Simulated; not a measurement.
**BAs: from a guess to a relaxed structure**

Aim: relax a trial structure of BAs and see where it ends.

Computed with an electronic-structure code (DFT PBE, scalar-relativistic, plane waves, PAW, unless a step's input says otherwise).

**1. The starting structure**

It takes space group P31c (No. 159, trigonal). Conventional cell: a = 5.408 Å, b = 5.408 Å, c = 4.924 Å, α = 90.00°, β = 90.00°, γ = 120.00°. Around B (site symmetry 1) lie 4 As at 1.89 to 2.15 Å. Around As (site symmetry 1) lie 4 B at 1.89 to 2.15 Å.

As a file:

```
B As
1.0
     5.40836    0.00000    0.00000
    -2.70418    4.68378    0.00000
     0.00000    0.00000    4.92426
B As
6 6
Cartesian
  2.0838 3.0425 2.8196
  4.2972 1.3579 2.8196
  -0.6204 1.6413 0.3574
  1.5930 3.3259 0.3574
  -0.9726 4.4004 0.3574
  1.7316 0.2834 2.8196
  3.3246 3.0425 4.5668
  1.1112 1.3579 4.5668
  0.9726 4.4004 2.1047
  -1.5930 3.3259 2.1047
  0.6204 1.6413 2.1047
  3.6768 0.2834 4.5668
```

A structure generator made this guess: 4-connected net, two elements alternating (P31c, No. 159). The dimensions are guesses.

**2. Probe: one point on a coarse mesh**

Contents of input.yaml:

```yaml
crystal:
  lattice:
    - [5.40835926, 0.0, 0.0]
    - [-2.70417963, 4.68377651, 0.0]
    - [0.0, 0.0, 4.92425644]
  atoms:
    - { symbol: B, position: [0.71008005, 0.64958003, 0.572586] }
    - { symbol: B, position: [0.93949997, 0.28991995, 0.572586] }
    - { symbol: B, position: [0.06050003, 0.35041997, 0.072586] }
    - { symbol: B, position: [0.64958003, 0.71008005, 0.072586] }
    - { symbol: B, position: [0.28991995, 0.93949997, 0.072586] }
    - { symbol: B, position: [0.35041997, 0.06050003, 0.572586] }
    - { symbol: As, position: [0.93949997, 0.64958003, 0.927414] }
    - { symbol: As, position: [0.35041997, 0.28991995, 0.927414] }
    - { symbol: As, position: [0.64958003, 0.93949997, 0.427414] }
    - { symbol: As, position: [0.06050003, 0.71008005, 0.427414] }
    - { symbol: As, position: [0.28991995, 0.35041997, 0.427414] }
    - { symbol: As, position: [0.71008005, 0.06050003, 0.927414] }
basis:
  ecutwfc: 420
kpoints:
  mp_grid: { grid: [6, 6, 4] }
hamiltonian:
  xc: pbe
scf:
  occupations: { method: gaussian, width: 0.1 }
  lower_state_search: "off"
output:
  forces: true
  stress: true
  eigenvalues: true
```

Run with:

```bash
$ dft run input.yaml --threads 1 --pin off --max-ram 2560MiB --backend cpu --events-out ev --progress --plain --runs-dir out
```

The program printed, shortened:

```text
[...]
SCF converged after 8 iterations
Free energy (F): -30052.374184 eV
[...]
E sigma→0 (E₀):  -30052.364839 eV
Entropy (-TS):   -0.018691 eV (-1.558 meV/atom)
Fermi energy:    16.307296 eV
[...]
--- Forces (eV/Å), atoms counted from 1 ---
  atom   1  B     -1.73115981    -1.36461899     0.53441132
  atom   2  B     -0.31621481     2.18153787     0.53441132
  atom   3  B     -1.73115981     1.36461899     0.53441132
  atom   4  B     -0.31621481    -2.18153787     0.53441132
  atom   5  B      2.04737462     0.81691888     0.53441132
  atom   6  B      2.04737462    -0.81691888     0.53441132
  atom   7  As     1.74432988    -1.13421860    -0.53440972
  atom   8  As     0.11009718     2.07774329    -0.53440972
[...]
--- Stress (GPa, compression-positive) ---
       57.046933      -0.000000      -0.000000
       -0.000000      57.046933       0.000000
       -0.000000      -0.000000      75.704858
  P = ⅓ Tr σ = 63.2662 GPa (632.662 kbar)
--- Band table (eV; the first three rows and the last of 24) ---
[...]
```

It took 19 s on 1 thread of Arm Neoverse V1, shared host; peak memory 0.42 GiB.

From the probe: pressure 63.3 GPa, largest force 2.27 eV/Å, gap on this mesh none (metal). A guess like this is first relaxed loosely on the coarse mesh.

(Continued in part 2 of 3.)
